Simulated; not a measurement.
# SiC: symmetry broken, then relaxed, part 4 of 4

The task, for SiC: disturb the structure and relax it again and break the symmetry and see whether a relaxation comes back.

DFT PBE, scalar-relativistic, plane waves, PAW. Earlier steps stand in the parts before.

## Step 14: Results

The COD entry's cell or inner coordinates are ideal or old and differ from later refinements, so a difference from it is no clean test against experiment.

This closing draws on all 4 parts. Changes of volume or cell count from the first structure of part 1.

| quantity | value |
| --- | --- |
| cost of the disturbance (symmetry broken, then relaxed, step 3) | 478.0 meV/atom |
| end of the relaxation, from the reference (symmetry broken, then relaxed, step 3) | +0.0 meV/atom |
| final space group (symmetry broken, then relaxed, step 3) | F-43m (tolerance 0.05 Å; reference F-43m) |
| volume change (symmetry broken, then relaxed, step 3) | -0.01 % |
| cost of the disturbance (symmetry broken, then relaxed, step 10) | 146.5 meV/atom |
| end of the relaxation, from the reference (symmetry broken, then relaxed, step 10) | +0.0 meV/atom |
| final space group (symmetry broken, then relaxed, step 10) | F-43m (tolerance 0.05 Å; reference F-43m) |
| volume change (symmetry broken, then relaxed, step 10) | -0.02 % |
| step 5, run with ecutwfc 18.4 Ry, accuracy low (against step 4) | +281.3 meV/atom; the pressure goes from 12.1 to 13.3 GPa; the gap on the mesh goes from 0.14 to 0.03 eV |
| step 8, run with hubbard.sites [{species: Si, l: p, u_eff: 20.0}] (against step 7) | converged, 7 SCF cycles; not a sound result |
| step 12, run with dispersion d3bjatm (against step 11) | -279.1 meV/atom; the pressure goes from 2.1 to -1.8 GPa |

In words: Symmetry broken, then relaxed, step 3: the relaxation returns to the undisturbed structure, within 1.5 meV/atom: a sign of a true local minimum against this disturbance. Symmetry broken, then relaxed, step 10: the relaxation returns to the undisturbed structure, within 1.5 meV/atom: a sign of a true local minimum against this disturbance. Against the measured lattice constant a of SiC, 4.3589 Å (powder; quoted in “On-Demand CMOS-Compatible Fabrication of Ultrathin Self-Aligned SiC Nanowire Arrays”, 2018, pmc:6267454), the calculated 4.380 Å is off by +0.5 %. That is the cell relaxed with PBE. The calculation is for a static lattice.

Timing: 10 of the runs behind this (inputs of 2 to 4 atoms) needed 1.4 to 63 s of wall time each (median 6.9 s), on 1 to 4 threads of Arm Neoverse V1 or Intel Xeon Platinum 8259CL (Skylake/Cascade Lake). Of these: PBE single point (4 runs), 1.4 to 8.8 s each on one thread; PBE cell relaxation (3 runs), 3.7 to 63 s each on 1 to 4 threads. Launch command of the longest: `dft run input.yaml --threads 1 --pin off --max-ram 2560MiB --backend cpu --events-out ev --progress --plain --runs-dir out`. Each time covers all that its run computed. The hosts were shared with other jobs. The program was a development build.
